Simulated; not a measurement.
**Ta: rattled cells**

The task, for Ta: compute energies and forces of randomly disturbed cells.

Program: an electronic-structure code. Level of theory: DFT LDA, scalar-relativistic, plane waves, PAW. These are calculated values, not measurements.

### Step 1. The system as given

Symmetry: Fm-3m, No. 225, cubic system. Conventional cell: a = 4.220 Å, b = 4.220 Å, c = 4.220 Å, α = 90.00°, β = 90.00°, γ = 90.00°. Ta (site symmetry m-3m) is surrounded by 12 Ta at 2.98 Å.

Coordinates:

```cif
data_structure
_symmetry_space_group_name_H-M 'P 1'
_symmetry_Int_Tables_number 1
_cell_length_a 5.9680
_cell_length_b 5.9680
_cell_length_c 5.9680
_cell_angle_alpha 60.000
_cell_angle_beta 60.000
_cell_angle_gamma 60.000
_cell_volume 150.30
loop_
_atom_site_label
_atom_site_type_symbol
_atom_site_fract_x
_atom_site_fract_y
_atom_site_fract_z
_atom_site_occupancy
Ta1 Ta 0.00000 0.00000 0.00000 1
Ta2 Ta 0.00000 0.00000 0.50000 1
Ta3 Ta 0.00000 0.50000 0.00000 1
Ta4 Ta 0.00000 0.50000 0.50000 1
Ta5 Ta 0.50000 0.00000 0.00000 1
Ta6 Ta 0.50000 0.00000 0.50000 1
Ta7 Ta 0.50000 0.50000 0.00000 1
Ta8 Ta 0.50000 0.50000 0.50000 1
```

No relaxation comes first: the listed cell is the starting point.

### Step 2. The reference: the undisturbed cell on the scan's mesh

Input file input.yaml:

```yaml
crystal:
  lattice:
    - [0.0, 4.22, 4.22]
    - [4.22, 0.0, 4.22]
    - [4.22, 4.22, 0.0]
  atoms:
    - { symbol: Ta, position: [0.0, 0.0, 0.0] }
    - { symbol: Ta, position: [0.0, 0.0, 0.5] }
    - { symbol: Ta, position: [0.0, 0.5, 0.0] }
    - { symbol: Ta, position: [0.0, 0.5, 0.5] }
    - { symbol: Ta, position: [0.5, 0.0, 0.0] }
    - { symbol: Ta, position: [0.5, 0.0, 0.5] }
    - { symbol: Ta, position: [0.5, 0.5, 0.0] }
    - { symbol: Ta, position: [0.5, 0.5, 0.5] }
basis:
  ecutwfc: 420
kpoints:
  mp_grid: { grid: [10, 10, 10] }
hamiltonian:
  xc: lda
scf:
  occupations: { method: gaussian, width: 0.15 }
output:
  forces: true
  stress: true
  eigenvalues: true
  write_density: true
  write_potential: true
  elf: true
  volumetric_format: npy
```

The run is started by

```console
$ dft run input.yaml --threads 2 --pin off --max-ram 5120MiB --backend cpu --events-out ev --progress --plain --runs-dir out
```

Output:

```text
Warning: RAYON_NUM_THREADS=2 ignored (pool sized by the plan → 2); use --threads N
Engine: dft, x86_64-unknown-linux-gnu
Pseudopotentials: kind: paw
Pseudopotential: Ta, paw, valence charge 13, recommended cutoff 420 eV (normal), Ta.paw
Functional definition: SPW92
  exchange = slater_x
  correlation = pw_c
Crystal: 8 atoms, lattice volume = 150.303 Å³
Basis set: ecut = 420 eV, 2891 PW (Γ)
Bands: 63, of which v1, the nominal top of the filled ones, is band 52 counted from 1 (51 counted from 0)
Symmetry: 384 space group operations
Space group: Fm-3m (ITA 225), of the structure as read, at distance tolerance 5.3e-5 Å
k-points: 47 of 1000
Non-local potential: Ta, projectors of the file, l = 0: 3, l = 1: 2, l = 2: 2, l = 3: 1
PAW form: soft (Blöchl's): semilocal exchange-correlation on the pseudo side does not see the compensation charge
PAW frozen core: Ta, regenerated for the run's functional, and the local potential with it (the file was generated under x = pbe(κ = 0.804, μ = 0.2195149727645171), c = pbe(β = 0.06672455060314922))
PAW one-centre angular grid: Ta, 590 points (default); XC on 64 Gauss nodes
Initial density: superposition of atomic densities (neutral atoms: chi_scale 0, normalization atom), corrected by the library's trained network
Initial wavefunctions: pseudopotential atomic-orbital guess
Functional: x = slater, c = lda
SCF iter   1: F=—  HF=-77458.334618 eV  |F-HF|=—  |Δ(HF+E_count)|=         —  Δρ=3.92e-3  dr2=1.38e-2  ethr=1.77e-3  ⟨swp⟩=5.6  Hψ=11471  notcnv=0
preconditioner: auto → Kerker (q_TF=auto, 2.566 Å⁻¹)  [metal: Δε(μ)=0.010 eV  Ē_g=3.647 eV  σ=0.150 eV  W_gap=0.04  n_scr=50 (ndim 8)  ℏωp=19.2 eV  f_vac=0.000  D(μ)=9.62/eV (n_scr^D=112)]
SCF iter   2: F=—  HF=-77458.332175 eV  |F-HF|=—  |Δ(HF+E_count)|=   2.44e-3  Δρ=2.32e-3  dr2=5.12e-3  ethr=1.32e-5  ⟨swp⟩=2.0  Hψ=4349  notcnv=0
SCF iter   3: F=—  HF=-77458.331751 eV  |F-HF|=—  |Δ(HF+E_count)|=   4.24e-4  Δρ=2.28e-4  dr2=6.88e-5  ethr=4.92e-6  ⟨swp⟩=2.1  Hψ=3798  notcnv=0
SCF iter   4: F=—  HF=-77458.331674 eV  |F-HF|=—  |Δ(HF+E_count)|=   7.64e-5  Δρ=6.60e-5  dr2=2.78e-6  ethr=6.61e-8  ⟨swp⟩=2.0  Hψ=3857  notcnv=0
SCF iter   5: F=—  HF=-77458.331675 eV  |F-HF|=—  |Δ(HF+E_count)|=   5.19e-7  Δρ=1.11e-5  dr2=1.31e-7  ethr=2.68e-9  ⟨swp⟩=1.5  Hψ=2937  notcnv=0
SCF iter   6: F=-77458.331675 eV  HF=-77458.331675 eV  |F-HF|=2.76e-9  |Δ(HF+E_count)|=   3.34e-8  Δρ=2.78e-6  dr2=5.62e-9  ethr=9.62e-11  ⟨swp⟩=12.5  Hψ=18159  notcnv=0
SCF 1 converged in 6 iterations: F = -77458.331675 eV  dr2 = 5.62e-9
SCF converged after 6 iterations
Free energy (F): -77458.331675 eV
Harris-Foulkes:  -77458.331675 eV  (|F-HF|=2.76e-9)
Internal energy: -77458.223451 eV  (E = F + TS)
E sigma→0 (E₀):  -77458.277563 eV
Entropy (-TS):   -0.108224 eV (-13.528 meV/atom)
Fermi energy:    17.780478 eV
--- Per-component energies (eV) ---
  E_band       = -954.949618
  E_kinetic    = 2919.001698
  E_local      = -4622.885432  (includes V_loc(G=0)·N_el)
  E_nonlocal   = 159.214260
  E_hartree    = 1578.073188
  E_xc         = -1729.814919
  E_vxc        = -1626.348137  (∫ρ·V_xc dr)
  E_paw        = -65188.106890  (= ΣΔE_a)
  E_vpaw       = -940.082946  (= ΣTr[D̂ρ^β])
  E_aug_tail   = 0.001284  (compensation charges beyond the density's cutoff)
  E_ewald      = -10575.777863
  E_core_change = 2.071222  (= ΣΔE_core)
  E_smearing   = -0.108224  (= −TS)
  E_closure    = 0.000000  (closes the sum)
  Σ components = -77458.331675   (vs F -77458.331675, Δ=0.00e0)
--- Forces (eV/Å), atoms counted from 1 ---
  atom   1  Ta     0.00000000    -0.00000000    -0.00000000
  atom   2  Ta     0.00000000    -0.00000000    -0.00000000
  atom   3  Ta     0.00000000    -0.00000000    -0.00000000
  atom   4  Ta     0.00000000    -0.00000000    -0.00000000
  atom   5  Ta     0.00000000    -0.00000000     0.00000000
  atom   6  Ta     0.00000000    -0.00000000     0.00000000
  atom   7  Ta     0.00000000    -0.00000000     0.00000000
  atom   8  Ta     0.00000000    -0.00000000     0.00000000
  max |Σ_I F_I| component: 1.96e-28 eV/Å
--- Stress (GPa, compression-positive) ---
      -10.716457      -0.000000      -0.000000
        0.000000     -10.716457       0.000000
        0.000000       0.000000     -10.716457
  P = ⅓ Tr σ = -10.7165 GPa (-107.165 kbar)
--- Band table (eV; the first three rows and the last of 47) ---
  k-point 0: bands = ["-49.7736", "-49.6850", "-49.6850", "-49.6850", "-49.6850", "-49.6558", "-49.6558", "-49.6558", "-16.7913", "-16.7913", "-16.7913", "-16.7913", "-16.7264", "-16.7264", "-16.7264", "-16.1369", "-16.1369", "-16.1369", "-16.1369", "-16.1369", "-16.1369", "-15.9048", "-15.9048", "-15.9048", "-15.9048", "-15.9048", "-15.9048", "-15.9048", "-15.9048", "-15.7684", "-15.7684", "-15.7684", "9.7094", "13.1764", "13.1764", "13.1764", "13.1764", "13.3976", "13.3976", "13.3976", "14.4412", "14.4412", "14.4412", "17.9493", "17.9493", "17.9493", "17.9493", "17.9493", "17.9493", "17.9493", "17.9493", "18.1847", "18.1847", "18.1847", "18.5869", "18.5869", "18.5869", "18.5869", "20.7766", "20.7766", "20.7766", "21.1371", "21.1371"]
  k-point 1: bands = ["-49.7715", "-49.6871", "-49.6842", "-49.6842", "-49.6842", "-49.6565", "-49.6565", "-49.6565", "-16.7807", "-16.7807", "-16.7807", "-16.7679", "-16.7145", "-16.7145", "-16.7145", "-16.1462", "-16.1462", "-16.1462", "-16.1314", "-16.1314", "-16.1314", "-15.9210", "-15.9210", "-15.9210", "-15.9106", "-15.9106", "-15.9106", "-15.9015", "-15.9015", "-15.7952", "-15.7718", "-15.7718", "9.8100", "13.1493", "13.2656", "13.2656", "13.2656", "13.4650", "13.4650", "13.4650", "14.5040", "14.5040", "14.5040", "17.7603", "17.7603", "17.7603", "17.9861", "17.9861", "18.0355", "18.0355", "18.0355", "18.0984", "18.2334", "18.2334", "18.3817", "18.5283", "18.5283", "18.5283", "20.4588", "20.4588", "20.4588", "21.0893", "21.0893"]
  k-point 2: bands = ["-49.7652", "-49.6935", "-49.6822", "-49.6822", "-49.6822", "-49.6586", "-49.6586", "-49.6586", "-16.7504", "-16.7504", "-16.7504", "-16.6994", "-16.6819", "-16.6819", "-16.6819", "-16.1707", "-16.1707", "-16.1707", "-16.1152", "-16.1152", "-16.1152", "-15.9670", "-15.9670", "-15.9670", "-15.9275", "-15.9275", "-15.9275", "-15.8920", "-15.8920", "-15.8725", "-15.7817", "-15.7817", "10.1041", "13.0447", "13.5197", "13.5197", "13.5197", "13.6571", "13.6571", "13.6571", "14.6899", "14.6899", "14.6899", "17.3177", "17.3177", "17.3177", "17.8679", "17.8992", "18.0918", "18.0918", "18.2922", "18.2922", "18.2922", "18.2979", "18.2979", "18.2979", "18.3642", "18.3642", "19.7027", "19.7027", "19.7027", "20.9742", "20.9742"]
  k-point 46: bands = ["-49.7092", "-49.7092", "-49.7026", "-49.7026", "-49.6678", "-49.6678", "-49.6612", "-49.6612", "-16.5165", "-16.5165", "-16.4900", "-16.4900", "-16.4149", "-16.4149", "-16.3941", "-16.3941", "-16.3524", "-16.3524", "-16.3419", "-16.3419", "-16.0680", "-16.0680", "-16.0578", "-16.0578", "-16.0030", "-16.0030", "-16.0025", "-16.0025", "-15.9135", "-15.9135", "-15.8921", "-15.8921", "12.8565", "12.8565", "13.2952", "13.2952", "15.4014", "15.4014", "15.4942", "15.4942", "15.8465", "15.8465", "16.0330", "16.0330", "16.1194", "16.1194", "16.2925", "16.2925", "16.6726", "16.6726", "16.6902", "16.6902", "17.5626", "17.5626", "17.9101", "17.9101", "19.8779", "19.8779", "20.0180", "20.0180", "20.0645", "20.0645", "20.1656"]
```

Wall time 30 s (2 threads of Intel Xeon at 2.50GHz (Skylake/Cascade Lake), shared host); peak memory 0.62 GiB.

Density in a lattice plane of the grid's cell (edges 5.97 and 5.97 Å, at 0.000 of the third edge), which holds Ta.

Ten even steps from ' ' (0.25 e/Å³) to '@' (4.27 e/Å³):
```
@@@@@@**::        ..++@@@@@@@@**::        ..++@@
%%@@%%++::          ..==%%@@%%++::          ..==
::----::..              ::----::..              
                                                
                                                
                                                
::              ..::----::              ..::----
%%==..          ::++%%@@%%==..          ::++%%@@
@@@@++..        ::**@@@@@@@@++..        ::**@@@@
##@@@@==          ==@@@@##@@@@==          ==@@@@
@@@@@@**::        ..++@@@@@@@@**::        ..++@@
%%@@%%++::          ..==%%@@%%++::          ..==
::----::..              ::----::..              
                                                
                                                
                                                
::              ..::----::              ..::----
%%==..          ::++%%@@%%==..          ::++%%@@
@@@@++..        ::**@@@@@@@@++..        ::**@@@@
##@@@@==          ==@@@@##@@@@==          ==@@@@
```
Columns run along the first of these edges and rows up along the second, over one cell in 24 and 20 even steps from the bottom left corner. Atoms in the plane (fractional): Ta at (0.00, 0.00), Ta at (1.00, 0.50), Ta at (0.50, 0.00), Ta at (0.50, 0.50).

ELF in the same plane.

Values, 12 rows by 12 columns:
```
0.65 0.68 0.48 0.29 0.29 0.48 0.65 0.68 0.48 0.29 0.29 0.48
0.28 0.48 0.28 0.29 0.53 0.29 0.28 0.48 0.28 0.29 0.53 0.29
0.29 0.29 0.29 0.31 0.29 0.29 0.29 0.29 0.29 0.31 0.29 0.29
0.28 0.29 0.53 0.29 0.28 0.48 0.28 0.29 0.53 0.29 0.28 0.48
0.65 0.48 0.29 0.29 0.48 0.68 0.65 0.48 0.29 0.29 0.48 0.68
0.00 0.65 0.28 0.29 0.28 0.65 0.00 0.65 0.28 0.29 0.28 0.65
0.65 0.68 0.48 0.29 0.29 0.48 0.65 0.68 0.48 0.29 0.29 0.48
0.28 0.48 0.28 0.29 0.53 0.29 0.28 0.48 0.28 0.29 0.53 0.29
0.29 0.29 0.29 0.31 0.29 0.29 0.29 0.29 0.29 0.31 0.29 0.29
0.28 0.29 0.53 0.29 0.28 0.48 0.28 0.29 0.53 0.29 0.28 0.48
0.65 0.48 0.29 0.29 0.48 0.68 0.65 0.48 0.29 0.29 0.48 0.68
0.00 0.65 0.28 0.29 0.28 0.65 0.00 0.65 0.28 0.29 0.28 0.65
```
Columns run along the first of these edges and rows up along the second, over one cell in 12 and 12 even steps from the bottom left corner. Atoms in the plane (fractional): Ta at (0.00, 0.00), Ta at (1.00, 0.50), Ta at (0.50, 0.00), Ta at (0.50, 0.50).

Both are smooth fields of the valence electrons: close to the nuclei they are not physical.

Outside the cores ELF peaks at 0.66 between the atoms, 1.8 Å from Ta.

The cell is repeated 8 times, 8 atoms in all. Reference values: F = -77458.3317 eV; pressure -10.72 GPa; largest force 0.000 eV/Å; gap on the mesh none (metal).

### Step 3. The scan: rattled cells


[end of part 1 of 2]
